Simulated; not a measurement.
# Sc2AlSi2: one candidate structure, part 3 of 3

Aim: relax Sc2AlSi2 from this start, structure listed in a database for this formula (P4/mbm, No. 127), and see where it ends.

DFT r2SCAN, scalar-relativistic, plane waves, PAW. Earlier steps stand in the parts before.

### 4 Variant: ecutwfc 450 eV, eigensolver.kind davidson

File input.yaml:

```yaml
crystal:
  lattice:
    - [6.5879877864, 0.0, 0.0]
    - [0.0, 6.5879877864, 0.0]
    - [0.0, 0.0, 3.9924668242]
  atoms:
    - { symbol: Sc, position: [0.675863678, 0.824136322, 0.5] }
    - { symbol: Sc, position: [0.324136322, 0.175863678, 0.5] }
    - { symbol: Sc, position: [0.175863678, 0.675863678, 0.5] }
    - { symbol: Sc, position: [0.824136322, 0.324136322, 0.5] }
    - { symbol: Al, position: [0.0, 0.0, 0.0] }
    - { symbol: Al, position: [0.5, 0.5, 0.0] }
    - { symbol: Si, position: [0.8739745259, 0.6260254741, 0.0] }
    - { symbol: Si, position: [0.1260254741, 0.3739745259, 0.0] }
    - { symbol: Si, position: [0.3739745259, 0.8739745259, 0.0] }
    - { symbol: Si, position: [0.6260254741, 0.1260254741, 0.0] }
basis:
  ecutwfc: "450 eV"
kpoints:
  mp_grid: { grid: [6, 6, 10] }
hamiltonian:
  xc: r2scan
scf:
  occupations: { method: gaussian, width: 0.1 }
  eigensolver: { kind: davidson }
output:
  forces: true
  eigenvalues: true
  stress: true
```

Run with:

```
dft run input.yaml --threads 1 --pin off --max-ram 2560MiB --backend cpu --events-out ev --progress --plain --runs-dir out
```

Output, shortened:

```text
Warning: basis.ecutwfc = 450 eV is below the records' recommended 500 eV, and the density's cutoff is lower with it unless basis.ecutrho_ratio is high enough to keep the records' density cutoff: compare with a run at a higher cutoff
Warning: RAYON_NUM_THREADS=1 ignored (pool sized by the plan → 1); use --threads N
[...]
Pseudopotentials: kind: paw
Pseudopotential: Sc, paw, valence charge 11, recommended cutoff 500 eV (meta_gga), Sc.paw
Pseudopotential: Al, paw, valence charge 3, recommended cutoff 500 eV (meta_gga), Al.paw
[...]
  atom   2  Sc     0.00199564    -0.00199564     0.00000000
  atom   3  Sc    -0.00199564    -0.00199564     0.00000000
  atom   4  Sc     0.00199564     0.00199564     0.00000000
  atom   5  Al     0.00000000     0.00000000     0.00000000
  atom   6  Al     0.00000000    -0.00000000     0.00000000
  atom   7  Si    -0.00278328     0.00278328     0.00000000
  atom   8  Si     0.00278328    -0.00278328     0.00000000
[...]
--- Stress (GPa, compression-positive) ---
        0.007863       0.000000       0.000000
        0.000000       0.007863       0.000000
        0.000000       0.000000      -0.012184
  P = ⅓ Tr σ = 0.0012 GPa (0.012 kbar)
--- Band table (eV; the first three rows and the last of 60) ---
[...]
```

It took 34 s on 1 thread of Intel Xeon 6975P-C (Granite Rapids), shared host; peak memory 0.94 GiB.

```
    run     ending  energy change  pressure (GPa)  gap (eV)  force (eV/Å)  cycles     time
 step 3  converged              0             0.0      0.00          0.00       -  1.7 min
variant  converged  +1.1 meV/atom             0.0      0.00          0.00       7     34 s
```

Changing the cutoff and solver moves the energy by +1.1 meV/atom. The lower cutoff gives the higher energy: the smaller basis describes the state less well. The log warns that the cutoff is under what these potentials recommend, so the shift is basis error.

### 5 Results

This closing draws on all 3 parts. Changes of volume or cell count from the first structure of part 1.

```
       quantity                                                                      value
           cell  a = 6.588 Å, b = 6.588 Å, c = 3.992 Å, α = 90.00°, β = 90.00°, γ = 90.00°
    space group                                                           P4/mbm (No. 127)
         volume                                                              17.33 Å³/atom
gap on the mesh                                                               none (metal)
```

The space group stayed P4/mbm, and from the first guess the volume went from 17.37 to 17.33 Å³/atom.
